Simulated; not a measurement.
# YSe: a two-dimensional strain map

The task, for YSe: map the energy over biaxial and axial strain.

Program: an electronic-structure code. Level of theory: DFT LDA, scalar-relativistic, plane waves, PAW. These are calculated values, not measurements.

### 1 Starting point

It takes space group Fm-3m (No. 225, cubic). The conventional cell has a = 5.750 Å, b = 5.750 Å, c = 5.750 Å, α = 90.00°, β = 90.00°, γ = 90.00°. Around Y (site symmetry m-3m) lie 6 Se at 2.88 Å. Se (site symmetry m-3m) is surrounded by 6 Y at 2.88 Å.

As a file:

```xyz
2
Lattice="0.0000 2.8750 2.8750 2.8750 0.0000 2.8750 2.8750 2.8750 0.0000" Properties=species:S:1:pos:R:3 pbc="T T T"
Y     0.0000    0.0000    0.0000
Se    2.8750    2.8750    2.8750
```

The cell is taken as given, not relaxed at this level.

### 2 Zero of energy

The reference gives a free energy of -9132.6151 eV, pressure -4.66 GPa, largest force 0.000 eV/Å and gap on the mesh none (metal). It was computed beforehand with the settings of the runs below.

### 3 Next: a two-dimensional strain map

The cell is strained by p along both x and y and by q along z, with fractional coordinates fixed.

### 4 Point p = -0.050, q = -0.050

Input file input.yaml:

```yaml
crystal:
  lattice:
    - [0.0, 2.73125, 2.73125]
    - [2.73125, 0.0, 2.73125]
    - [2.73125, 2.73125, 0.0]
  atoms:
    - { symbol: "Y", position: [0.0, 0.0, 0.0] }
    - { symbol: Se, position: [0.5, 0.5, 0.5] }
basis:
  ecutwfc: 420
kpoints:
  mp_grid: { grid: [14, 14, 14] }
hamiltonian:
  xc: lda
scf:
  occupations: { method: gaussian, width: 0.15 }
output:
  forces: true
  stress: true
  eigenvalues: true
```

What it wrote:

```text
Warning: RAYON_NUM_THREADS=1 ignored (pool sized by the plan → 1); use --threads N
Engine: dft, aarch64-unknown-linux-gnu
Pseudopotentials: kind: paw
Pseudopotential: Y, paw, valence charge 11, recommended cutoff 420 eV (normal), Y.paw
Pseudopotential: Se, paw, valence charge 16, recommended cutoff 420 eV (normal), Se.paw
Functional definition: SPW92
  exchange = slater_x
  correlation = pw_c
Crystal: 2 atoms, lattice volume = 40.749 Å³
Basis set: ecut = 420 eV, 821 PW (Γ)
Bands: 18, of which v1, the nominal top of the filled ones, is band 14 counted from 1 (13 counted from 0)
Symmetry: 48 space group operations
Space group: Fm-3m (ITA 225), of the structure as read, at distance tolerance 3.4e-5 Å
k-points: 104 of 2744
Non-local potential: Y, projectors of the file, l = 0: 3, l = 1: 2, l = 2: 2, l = 3: 1
Non-local potential: Se, projectors of the file, l = 0: 2, l = 1: 2, l = 2: 3, l = 3: 1
PAW form: soft (Blöchl's): semilocal exchange-correlation on the pseudo side does not see the compensation charge
PAW frozen core: Y, regenerated for the run's functional, and the local potential with it (the file was generated under x = pbe(κ = 0.804, μ = 0.2195149727645171), c = pbe(β = 0.06672455060314922))
PAW frozen core: Se, regenerated for the run's functional, and the local potential with it (the file was generated under x = pbe(κ = 0.804, μ = 0.2195149727645171), c = pbe(β = 0.06672455060314922))
PAW one-centre angular grid: Y, 590 points (default); XC on 64 Gauss nodes
PAW one-centre angular grid: Se, 590 points (default); XC on 64 Gauss nodes
Initial density: superposition of atomic densities (neutral atoms: chi_scale 0, normalization atom), corrected by the library's trained network
Initial wavefunctions: pseudopotential atomic-orbital guess
Functional: x = slater, c = lda
SCF iter   1: F=—  HF=-9132.523630 eV  |F-HF|=—  |Δ(HF+E_count)|=         —  Δρ=5.59e-3  dr2=3.69e-3  ethr=1.77e-3  ⟨swp⟩=5.3  Hψ=8762  notcnv=0
preconditioner: auto → Kerker (q_TF=auto, 2.547 Å⁻¹)  [metal: Δε(μ)=0.009 eV  Ē_g=9.551 eV  σ=0.150 eV  W_gap=0.03  n_scr=14 (ndim 8)  ℏωp=17.5 eV  f_vac=0.000  D(μ)=1.01/eV (n_scr^D=8)]
SCF iter   2: F=—  HF=-9132.522170 eV  |F-HF|=—  |Δ(HF+E_count)|=   1.46e-3  Δρ=3.09e-3  dr2=1.24e-3  ethr=1.37e-5  ⟨swp⟩=2.0  Hψ=3591  notcnv=0
SCF iter   3: F=—  HF=-9132.521923 eV  |F-HF|=—  |Δ(HF+E_count)|=   2.47e-4  Δρ=3.47e-4  dr2=3.31e-5  ethr=4.61e-6  ⟨swp⟩=3.0  Hψ=2740  notcnv=0
SCF iter   4: F=—  HF=-9132.521917 eV  |F-HF|=—  |Δ(HF+E_count)|=   6.63e-6  Δρ=1.38e-4  dr2=5.17e-6  ethr=1.23e-7  ⟨swp⟩=2.1  Hψ=2824  notcnv=0
SCF iter   5: F=—  HF=-9132.521916 eV  |F-HF|=—  |Δ(HF+E_count)|=   1.08e-6  Δρ=2.42e-5  dr2=3.53e-7  ethr=1.91e-8  ⟨swp⟩=2.0  Hψ=2945  notcnv=0
SCF iter   6: F=-9132.521915 eV  HF=-9132.521915 eV  |F-HF|=2.37e-8  |Δ(HF+E_count)|=   2.38e-7  Δρ=8.45e-6  dr2=3.27e-8  ethr=3.70e-10  ⟨swp⟩=5.6  Hψ=7871  notcnv=0
SCF 1 converged in 6 iterations: F = -9132.521915 eV  dr2 = 3.27e-8
SCF converged after 6 iterations
Free energy (F): -9132.521915 eV
Harris-Foulkes:  -9132.521915 eV  (|F-HF|=2.37e-8)
Internal energy: -9132.510581 eV  (E = F + TS)
E sigma→0 (E₀):  -9132.516248 eV
Entropy (-TS):   -0.011334 eV (-5.667 meV/atom)
Fermi energy:    14.654951 eV
--- Per-component energies (eV) ---
  E_band       = -382.042952
  E_kinetic    = 435.441398
  E_local      = -2702.681877  (includes V_loc(G=0)·N_el)
  E_nonlocal   = -535.899909
  E_hartree    = 1283.605810
  E_xc         = -280.759781
  E_vxc        = -304.178606  (∫ρ·V_xc dr)
  E_paw        = -4550.946681  (= ΣΔE_a)
  E_vpaw       = 158.063747  (= ΣTr[D̂ρ^β])
  E_aug_tail   = -0.000609  (compensation charges beyond the density's cutoff)
  E_ewald      = -2783.815881
  E_core_change = 2.546948  (= ΣΔE_core)
  E_smearing   = -0.011334  (= −TS)
  E_closure    = 0.000000  (closes the sum)
  Σ components = -9132.521915   (vs F -9132.521915, Δ=0.00e0)
--- Forces (eV/Å), atoms counted from 1 ---
  atom   1  Y      0.00000000    -0.00000000     0.00000000
  atom   2  Se     0.00000000    -0.00000000     0.00000000
  max |Σ_I F_I| component: 1.91e-29 eV/Å
--- Stress (GPa, compression-positive) ---
       11.196821       0.000000       0.000000
        0.000000      11.196821      -0.000000
       -0.000000       0.000000      11.196821
  P = ⅓ Tr σ = 11.1968 GPa (111.968 kbar)
--- Band table (eV; the first three rows and the last of 104) ---
  k-point 0: bands = ["-34.5030", "-34.5030", "-34.4864", "-34.4864", "-34.4864", "-28.3562", "-8.3969", "-8.3969", "-8.3969", "-0.9825", "11.8056", "11.8056", "11.8056", "14.3310", "14.3310", "14.3310", "15.3081", "15.3081"]
  k-point 1: bands = ["-34.5030", "-34.5030", "-34.4864", "-34.4863", "-34.4863", "-28.3545", "-8.4271", "-8.3982", "-8.3982", "-0.9119", "11.3859", "11.5751", "11.5751", "14.4508", "14.4524", "14.4524", "15.6247", "15.6247"]
  k-point 2: bands = ["-34.5031", "-34.5031", "-34.4863", "-34.4863", "-34.4863", "-28.3495", "-8.5099", "-8.4019", "-8.4019", "-0.7118", "10.4994", "11.0763", "11.0763", "14.6233", "14.7543", "14.7543", "16.4365", "16.4365"]
  k-point 103: bands = ["-34.5043", "-34.5029", "-34.4862", "-34.4860", "-34.4856", "-28.3067", "-8.6828", "-8.6324", "-8.5855", "0.0501", "9.2958", "9.4015", "9.6457", "14.9790", "16.3013", "17.5092", "18.4103", "18.4876"]
```

Wall time 2.9 s (1 thread of an Arm CPU, shared host); peak memory 0.34 GiB.

### 5 Point p = -0.050, q = 0.000

input.yaml: that of step 4 with these lines changed.

```diff
@@ -2,4 +2,4 @@
   lattice:
-    - [0.0, 2.73125, 2.73125]
-    - [2.73125, 0.0, 2.73125]
+    - [0.0, 2.73125, 2.875]
+    - [2.73125, 0.0, 2.875]
     - [2.73125, 2.73125, 0.0]
```

What it wrote:

```text
[... 31 lines left out ...]
SCF 1 converged in 6 iterations: F = -9132.567452 eV  dr2 = 6.45e-8
SCF converged after 6 iterations
Free energy (F): -9132.567452 eV
Harris-Foulkes:  -9132.567452 eV  (|F-HF|=3.90e-8)
Internal energy: -9132.555931 eV  (E = F + TS)
E sigma→0 (E₀):  -9132.561692 eV
Entropy (-TS):   -0.011521 eV (-5.761 meV/atom)
Fermi energy:    13.883545 eV
--- Per-component energies (eV) ---
  E_band       = -403.604186
  E_kinetic    = 433.002615
  E_local      = -2778.635112  (includes V_loc(G=0)·N_el)
  E_nonlocal   = -535.883296
  E_hartree    = 1311.450250
  E_xc         = -279.708932
  E_vxc        = -302.818006  (∫ρ·V_xc dr)
  E_paw        = -4551.026838  (= ΣΔE_a)
  E_vpaw       = 157.829874  (= ΣTr[D̂ρ^β])
  E_aug_tail   = -0.000594  (compensation charges beyond the density's cutoff)
  E_ewald      = -2734.300972
  E_core_change = 2.546948  (= ΣΔE_core)
  E_smearing   = -0.011521  (= −TS)
  E_closure    = -0.000000  (closes the sum)
  Σ components = -9132.567452   (vs F -9132.567452, Δ=0.00e0)
--- Forces (eV/Å), atoms counted from 1 ---
  atom   1  Y      0.00000000    -0.00000000     0.00000000
  atom   2  Se     0.00000000    -0.00000000    -0.00000000
  max |Σ_I F_I| component: 2.69e-29 eV/Å
--- Stress (GPa, compression-positive) ---
        9.666665       0.000000      -0.000000
        0.000000       9.666665      -0.000000
       -0.000000      -0.000000      -2.926554
  P = ⅓ Tr σ = 5.4689 GPa (54.689 kbar)
--- Band table (eV; the first three rows and the last of 244) ---
  k-point 0: bands = ["-35.2873", "-35.2757", "-35.2703", "-35.2703", "-35.2589", "-29.2993", "-9.3407", "-9.3407", "-9.3205", "-1.6068", "10.8572", "11.0327", "11.0327", "13.2822", "13.7551", "13.7551", "14.0861", "14.6357"]
  k-point 1: bands = ["-35.2873", "-35.2757", "-35.2703", "-35.2703", "-35.2589", "-29.2979", "-9.3621", "-9.3410", "-9.3253", "-1.5447", "10.5416", "10.7428", "10.8219", "13.4276", "13.8313", "13.8556", "14.3873", "14.9397"]
  k-point 2: bands = ["-35.2873", "-35.2757", "-35.2703", "-35.2703", "-35.2588", "-29.2941", "-9.4273", "-9.3417", "-9.3322", "-1.3684", "9.7233", "10.2672", "10.3549", "13.7225", "13.9779", "14.1164", "15.1523", "15.7196"]
  k-point 243: bands = ["-35.2884", "-35.2755", "-35.2698", "-35.2698", "-35.2590", "-29.2659", "-9.6124", "-9.4419", "-9.4419", "-0.9792", "8.2030", "10.2360", "10.2360", "11.4626", "15.6408", "17.0160", "17.4491", "17.4491"]
```

Wall time 6.5 s (1 thread of an Arm CPU, shared host); peak memory 0.42 GiB.

### 6 p = -0.050, q = 0.050

input.yaml: that of step 5 with these lines changed.

```diff
@@ -2,4 +2,4 @@
   lattice:
-    - [0.0, 2.73125, 2.875]
-    - [2.73125, 0.0, 2.875]
+    - [0.0, 2.73125, 3.01875]
+    - [2.73125, 0.0, 3.01875]
     - [2.73125, 2.73125, 0.0]
```

What it wrote:

```text
[... 32 lines left out ...]
SCF 1 converged in 7 iterations: F = -9132.478049 eV  dr2 = 4.97e-9
SCF converged after 7 iterations
Free energy (F): -9132.478049 eV
Harris-Foulkes:  -9132.478049 eV  (|F-HF|=9.93e-10)
Internal energy: -9132.465615 eV  (E = F + TS)
E sigma→0 (E₀):  -9132.471832 eV
Entropy (-TS):   -0.012435 eV (-6.217 meV/atom)
Fermi energy:    13.150292 eV
--- Per-component energies (eV) ---
  E_band       = -423.253288
  E_kinetic    = 431.290762
  E_local      = -2858.896676  (includes V_loc(G=0)·N_el)
  E_nonlocal   = -535.857826
  E_hartree    = 1342.150715
  E_xc         = -278.915031
  E_vxc        = -301.784429  (∫ρ·V_xc dr)
  E_paw        = -4551.065520  (= ΣΔE_a)
  E_vpaw       = 157.695504  (= ΣTr[D̂ρ^β])
  E_aug_tail   = -0.000615  (compensation charges beyond the density's cutoff)
  E_ewald      = -2683.718373
  E_core_change = 2.546948  (= ΣΔE_core)
  E_smearing   = -0.012435  (= −TS)
  E_closure    = 0.000000  (closes the sum)
  Σ components = -9132.478049   (vs F -9132.478049, Δ=0.00e0)
--- Forces (eV/Å), atoms counted from 1 ---
  atom   1  Y     -0.00000000     0.00000000    -0.00000000
  atom   2  Se     0.00000000     0.00000000    -0.00000000
  max |Σ_I F_I| component: 1.10e-29 eV/Å
--- Stress (GPa, compression-positive) ---
        7.980079       0.000000       0.000000
        0.000000       7.980079       0.000000
        0.000000       0.000000      -9.286713
  P = ⅓ Tr σ = 2.2245 GPa (22.245 kbar)
--- Band table (eV; the first three rows and the last of 244) ---
  k-point 0: bands = ["-36.0033", "-35.9850", "-35.9850", "-35.9790", "-35.9622", "-30.1508", "-10.1904", "-10.1904", "-10.1727", "-2.1878", "10.0514", "10.3109", "10.3109", "12.3451", "12.8189", "13.2305", "13.2305", "13.9961"]
  k-point 1: bands = ["-36.0032", "-35.9850", "-35.9850", "-35.9790", "-35.9622", "-30.1497", "-10.2091", "-10.1899", "-10.1764", "-2.1314", "9.7756", "10.0109", "10.1145", "12.5097", "13.0346", "13.3155", "13.3581", "14.2899"]
  k-point 2: bands = ["-36.0032", "-35.9850", "-35.9850", "-35.9790", "-35.9621", "-30.1467", "-10.2644", "-10.1886", "-10.1833", "-1.9712", "9.0212", "9.5415", "9.6718", "12.8478", "13.2423", "13.5430", "13.9714", "15.0447"]
  k-point 243: bands = ["-36.0039", "-35.9847", "-35.9847", "-35.9789", "-35.9623", "-30.1286", "-10.3982", "-10.2597", "-10.2597", "-1.6424", "7.4060", "9.6294", "9.6294", "10.8793", "14.7511", "16.1288", "16.4694", "16.4694"]
```

Run time: 7.9 s. Hardware: 1 thread of an Arm CPU, shared host; peak memory 0.42 GiB.

### 7 At p = 0.000, q = -0.050

input.yaml: that of step 6 with these lines changed.

```diff
@@ -2,5 +2,5 @@
   lattice:
-    - [0.0, 2.73125, 3.01875]
-    - [2.73125, 0.0, 3.01875]
-    - [2.73125, 2.73125, 0.0]
+    - [0.0, 2.875, 2.73125]
+    - [2.875, 0.0, 2.73125]
+    - [2.875, 2.875, 0.0]
   atoms:
```

What it wrote:

```text
Warning: RAYON_NUM_THREADS=1 ignored (pool sized by the plan → 1); use --threads N
[... 7 set-up lines as earlier in the session ...]
Crystal: 2 atoms, lattice volume = 45.151 Å³
Basis set: ecut = 420 eV, 925 PW (Γ)
Bands: 18, of which v1, the nominal top of the filled ones, is band 14 counted from 1 (13 counted from 0)
Symmetry: 16 space group operations
Space group: I4/mmm (ITA 139), of the structure as read, at distance tolerance 3.6e-5 Å
k-points: 244 of 2744
[... 10 set-up lines as earlier in the session ...]
SCF iter   1: F=—  HF=-9132.601492 eV  |F-HF|=—  |Δ(HF+E_count)|=         —  Δρ=5.26e-3  dr2=3.82e-3  ethr=1.77e-3  ⟨swp⟩=5.4  Hψ=20179  notcnv=0
preconditioner: auto → Kerker (q_TF=auto, 2.504 Å⁻¹)  [metal: Δε(μ)=0.013 eV  Ē_g=9.026 eV  σ=0.150 eV  W_gap=0.05  n_scr=14 (ndim 8)  ℏωp=16.6 eV  f_vac=0.000  D(μ)=1.02/eV (n_scr^D=8)]
SCF iter   2: F=—  HF=-9132.599986 eV  |F-HF|=—  |Δ(HF+E_count)|=   1.51e-3  Δρ=2.91e-3  dr2=1.31e-3  ethr=1.41e-5  ⟨swp⟩=2.3  Hψ=8804  notcnv=0
SCF iter   3: F=—  HF=-9132.599741 eV  |F-HF|=—  |Δ(HF+E_count)|=   2.45e-4  Δρ=3.59e-4  dr2=4.33e-5  ethr=4.86e-6  ⟨swp⟩=3.0  Hψ=6441  notcnv=0
SCF iter   4: F=—  HF=-9132.599733 eV  |F-HF|=—  |Δ(HF+E_count)|=   8.21e-6  Δρ=1.40e-4  dr2=6.95e-6  ethr=1.60e-7  ⟨swp⟩=2.0  Hψ=5884  notcnv=0
SCF iter   5: F=—  HF=-9132.599731 eV  |F-HF|=—  |Δ(HF+E_count)|=   1.28e-6  Δρ=3.06e-5  dr2=6.86e-7  ethr=2.57e-8  ⟨swp⟩=2.0  Hψ=7002  notcnv=0
SCF iter   6: F=-9132.599731 eV  HF=-9132.599731 eV  |F-HF|=4.84e-8  |Δ(HF+E_count)|=   4.47e-7  Δρ=1.25e-5  dr2=9.33e-8  ethr=3.70e-10  ⟨swp⟩=5.8  Hψ=19777  notcnv=0
SCF 1 converged in 6 iterations: F = -9132.599731 eV  dr2 = 9.33e-8
SCF converged after 6 iterations
Free energy (F): -9132.599731 eV
Harris-Foulkes:  -9132.599731 eV  (|F-HF|=4.84e-8)
Internal energy: -9132.588260 eV  (E = F + TS)
E sigma→0 (E₀):  -9132.593995 eV
Entropy (-TS):   -0.011471 eV (-5.736 meV/atom)
Fermi energy:    13.135164 eV
--- Per-component energies (eV) ---
  E_band       = -424.285660
  E_kinetic    = 430.515019
  E_local      = -2849.054104  (includes V_loc(G=0)·N_el)
  E_nonlocal   = -535.859519
  E_hartree    = 1336.981921
  E_xc         = -278.636702
  E_vxc        = -301.430043  (∫ρ·V_xc dr)
  E_paw        = -4551.114106  (= ΣΔE_a)
  E_vpaw       = 157.581066  (= ΣTr[D̂ρ^β])
  E_aug_tail   = -0.000590  (compensation charges beyond the density's cutoff)
  E_ewald      = -2687.967126
  E_core_change = 2.546948  (= ΣΔE_core)
  E_smearing   = -0.011471  (= −TS)
  E_closure    = -0.000000  (closes the sum)
  Σ components = -9132.599731   (vs F -9132.599731, Δ=0.00e0)
--- Forces (eV/Å), atoms counted from 1 ---
  atom   1  Y      0.00000000    -0.00000000     0.00000000
  atom   2  Se    -0.00000000     0.00000000     0.00000000
  max |Σ_I F_I| component: 1.06e-29 eV/Å
--- Stress (GPa, compression-positive) ---
       -3.745753       0.000000       0.000000
        0.000000      -3.745753      -0.000000
        0.000000       0.000000       8.045803
  P = ⅓ Tr σ = 0.1848 GPa (1.848 kbar)
--- Band table (eV; the first three rows and the last of 244) ---
  k-point 0: bands = ["-36.0322", "-36.0208", "-36.0201", "-36.0090", "-36.0090", "-30.2187", "-10.2591", "-10.2335", "-10.2335", "-2.1924", "10.1272", "10.1272", "10.2878", "12.7355", "12.7355", "13.1806", "13.4130", "13.5712"]
  k-point 1: bands = ["-36.0322", "-36.0208", "-36.0201", "-36.0089", "-36.0089", "-30.2176", "-10.2704", "-10.2416", "-10.2352", "-2.1384", "9.7807", "9.9455", "10.0644", "12.8453", "12.8544", "13.2414", "13.7316", "13.8204"]
  k-point 2: bands = ["-36.0322", "-36.0207", "-36.0201", "-36.0089", "-36.0089", "-30.2147", "-10.3177", "-10.2475", "-10.2398", "-1.9850", "8.9896", "9.5390", "9.6243", "13.0273", "13.1466", "13.4111", "14.4856", "14.5156"]
  k-point 243: bands = ["-36.0319", "-36.0212", "-36.0209", "-36.0084", "-36.0084", "-30.1860", "-10.5122", "-10.3481", "-10.3481", "-1.5429", "7.9074", "9.1485", "9.1485", "10.8548", "14.9889", "15.7510", "16.4067", "16.4067"]
```

It took 7.4 s on 1 thread of an Arm CPU, shared host; peak memory 0.42 GiB.

### 8 At p = 0.000, q = 0.050

input.yaml: that of step 7 with these lines changed.

```diff
@@ -2,4 +2,4 @@
   lattice:
-    - [0.0, 2.875, 2.73125]
-    - [2.875, 0.0, 2.73125]
+    - [0.0, 2.875, 3.01875]
+    - [2.875, 0.0, 3.01875]
     - [2.875, 2.875, 0.0]
```

What it wrote:

```text
Warning: RAYON_NUM_THREADS=1 ignored (pool sized by the plan → 1); use --threads N
[... 7 set-up lines as earlier in the session ...]
Crystal: 2 atoms, lattice volume = 49.904 Å³
Basis set: ecut = 420 eV, 959 PW (Γ)
Bands: 18, of which v1, the nominal top of the filled ones, is band 14 counted from 1 (13 counted from 0)
[... 1 set-up line as earlier in the session ...]
Space group: I4/mmm (ITA 139), of the structure as read, at distance tolerance 3.7e-5 Å
k-points: 244 of 2744
[... 10 set-up lines as earlier in the session ...]
SCF iter   1: F=—  HF=-9132.494279 eV  |F-HF|=—  |Δ(HF+E_count)|=         —  Δρ=4.98e-3  dr2=3.96e-3  ethr=1.77e-3  ⟨swp⟩=5.7  Hψ=19661  notcnv=0
preconditioner: auto → Kerker (q_TF=auto, 2.463 Å⁻¹)  [metal: Δε(μ)=0.022 eV  Ē_g=8.532 eV  σ=0.150 eV  W_gap=0.08  n_scr=14 (ndim 8)  ℏωp=15.8 eV  f_vac=0.000  D(μ)=1.24/eV (n_scr^D=10)]
SCF iter   2: F=—  HF=-9132.492470 eV  |F-HF|=—  |Δ(HF+E_count)|=   1.81e-3  Δρ=2.73e-3  dr2=1.35e-3  ethr=1.47e-5  ⟨swp⟩=2.3  Hψ=8121  notcnv=0
SCF iter   3: F=—  HF=-9132.492251 eV  |F-HF|=—  |Δ(HF+E_count)|=   2.18e-4  Δρ=4.00e-4  dr2=5.88e-5  ethr=5.01e-6  ⟨swp⟩=3.0  Hψ=7500  notcnv=0
SCF iter   4: F=—  HF=-9132.492247 eV  |F-HF|=—  |Δ(HF+E_count)|=   4.51e-6  Δρ=1.04e-4  dr2=8.78e-6  ethr=2.18e-7  ⟨swp⟩=2.0  Hψ=7529  notcnv=0
SCF iter   5: F=—  HF=-9132.492241 eV  |F-HF|=—  |Δ(HF+E_count)|=   5.78e-6  Δρ=4.55e-5  dr2=1.10e-6  ethr=3.25e-8  ⟨swp⟩=2.0  Hψ=7683  notcnv=0
SCF iter   6: F=—  HF=-9132.492241 eV  |F-HF|=—  |Δ(HF+E_count)|=   4.83e-7  Δρ=1.37e-5  dr2=1.54e-7  ethr=4.09e-9  ⟨swp⟩=2.0  Hψ=7674  notcnv=0
SCF iter   7: F=-9132.492241 eV  HF=-9132.492241 eV  |F-HF|=1.58e-9  |Δ(HF+E_count)|=   3.37e-8  Δρ=3.04e-6  dr2=6.59e-9  ethr=3.70e-10  ⟨swp⟩=4.5  Hψ=13514  notcnv=0
SCF 1 converged in 7 iterations: F = -9132.492241 eV  dr2 = 6.59e-9
SCF converged after 7 iterations
Free energy (F): -9132.492241 eV
Harris-Foulkes:  -9132.492241 eV  (|F-HF|=1.58e-9)
Internal energy: -9132.478251 eV  (E = F + TS)
E sigma→0 (E₀):  -9132.485246 eV
Entropy (-TS):   -0.013990 eV (-6.995 meV/atom)
Fermi energy:    11.746220 eV
--- Per-component energies (eV) ---
  E_band       = -462.122000
  E_kinetic    = 426.206048
  E_local      = -2984.231401  (includes V_loc(G=0)·N_el)
  E_nonlocal   = -535.804698
  E_hartree    = 1386.739313
  E_xc         = -276.709948
  E_vxc        = -298.931858  (∫ρ·V_xc dr)
  E_paw        = -4551.258855  (= ΣΔE_a)
  E_vpaw       = 157.163606  (= ΣTr[D̂ρ^β])
  E_aug_tail   = -0.000605  (compensation charges beyond the density's cutoff)
  E_ewald      = -2599.965052
  E_core_change = 2.546948  (= ΣΔE_core)
  E_smearing   = -0.013990  (= −TS)
  E_closure    = -0.000000  (closes the sum)
  Σ components = -9132.492241   (vs F -9132.492241, Δ=0.00e0)
--- Forces (eV/Å), atoms counted from 1 ---
  atom   1  Y     -0.00000000     0.00000000     0.00000000
  atom   2  Se     0.00000000     0.00000000     0.00000000
  max |Σ_I F_I| component: 9.47e-30 eV/Å
--- Stress (GPa, compression-positive) ---
       -5.466818       0.000000       0.000000
        0.000000      -5.466818       0.000000
        0.000000       0.000000     -10.998501
  P = ⅓ Tr σ = -7.3107 GPa (-73.107 kbar)
--- Band table (eV; the first three rows and the last of 244) ---
  k-point 0: bands = ["-37.3864", "-37.3739", "-37.3737", "-37.3737", "-37.3624", "-31.9291", "-11.9323", "-11.9243", "-11.9243", "-3.2488", "8.7019", "8.7719", "8.7719", "11.3084", "11.6612", "11.6885", "11.6885", "12.3789"]
  k-point 1: bands = ["-37.3864", "-37.3739", "-37.3737", "-37.3737", "-37.3624", "-31.9285", "-11.9396", "-11.9300", "-11.9246", "-3.2079", "8.3950", "8.5823", "8.6226", "11.4124", "11.7088", "11.7705", "11.9861", "12.6078"]
  k-point 2: bands = ["-37.3864", "-37.3739", "-37.3737", "-37.3737", "-37.3624", "-31.9268", "-11.9712", "-11.9343", "-11.9253", "-3.0916", "7.6652", "8.2389", "8.2743", "11.6053", "11.8391", "11.9875", "12.6789", "13.2161"]
  k-point 243: bands = ["-37.3868", "-37.3738", "-37.3735", "-37.3735", "-37.3625", "-31.9144", "-12.0866", "-11.9792", "-11.9792", "-2.7432", "6.2873", "8.0364", "8.0364", "9.7652", "13.2040", "13.9007", "14.6412", "14.6412"]
```

Wall time 7.7 s (1 thread of an Arm CPU, shared host); peak memory 0.44 GiB.

[end of part 1 of 2]
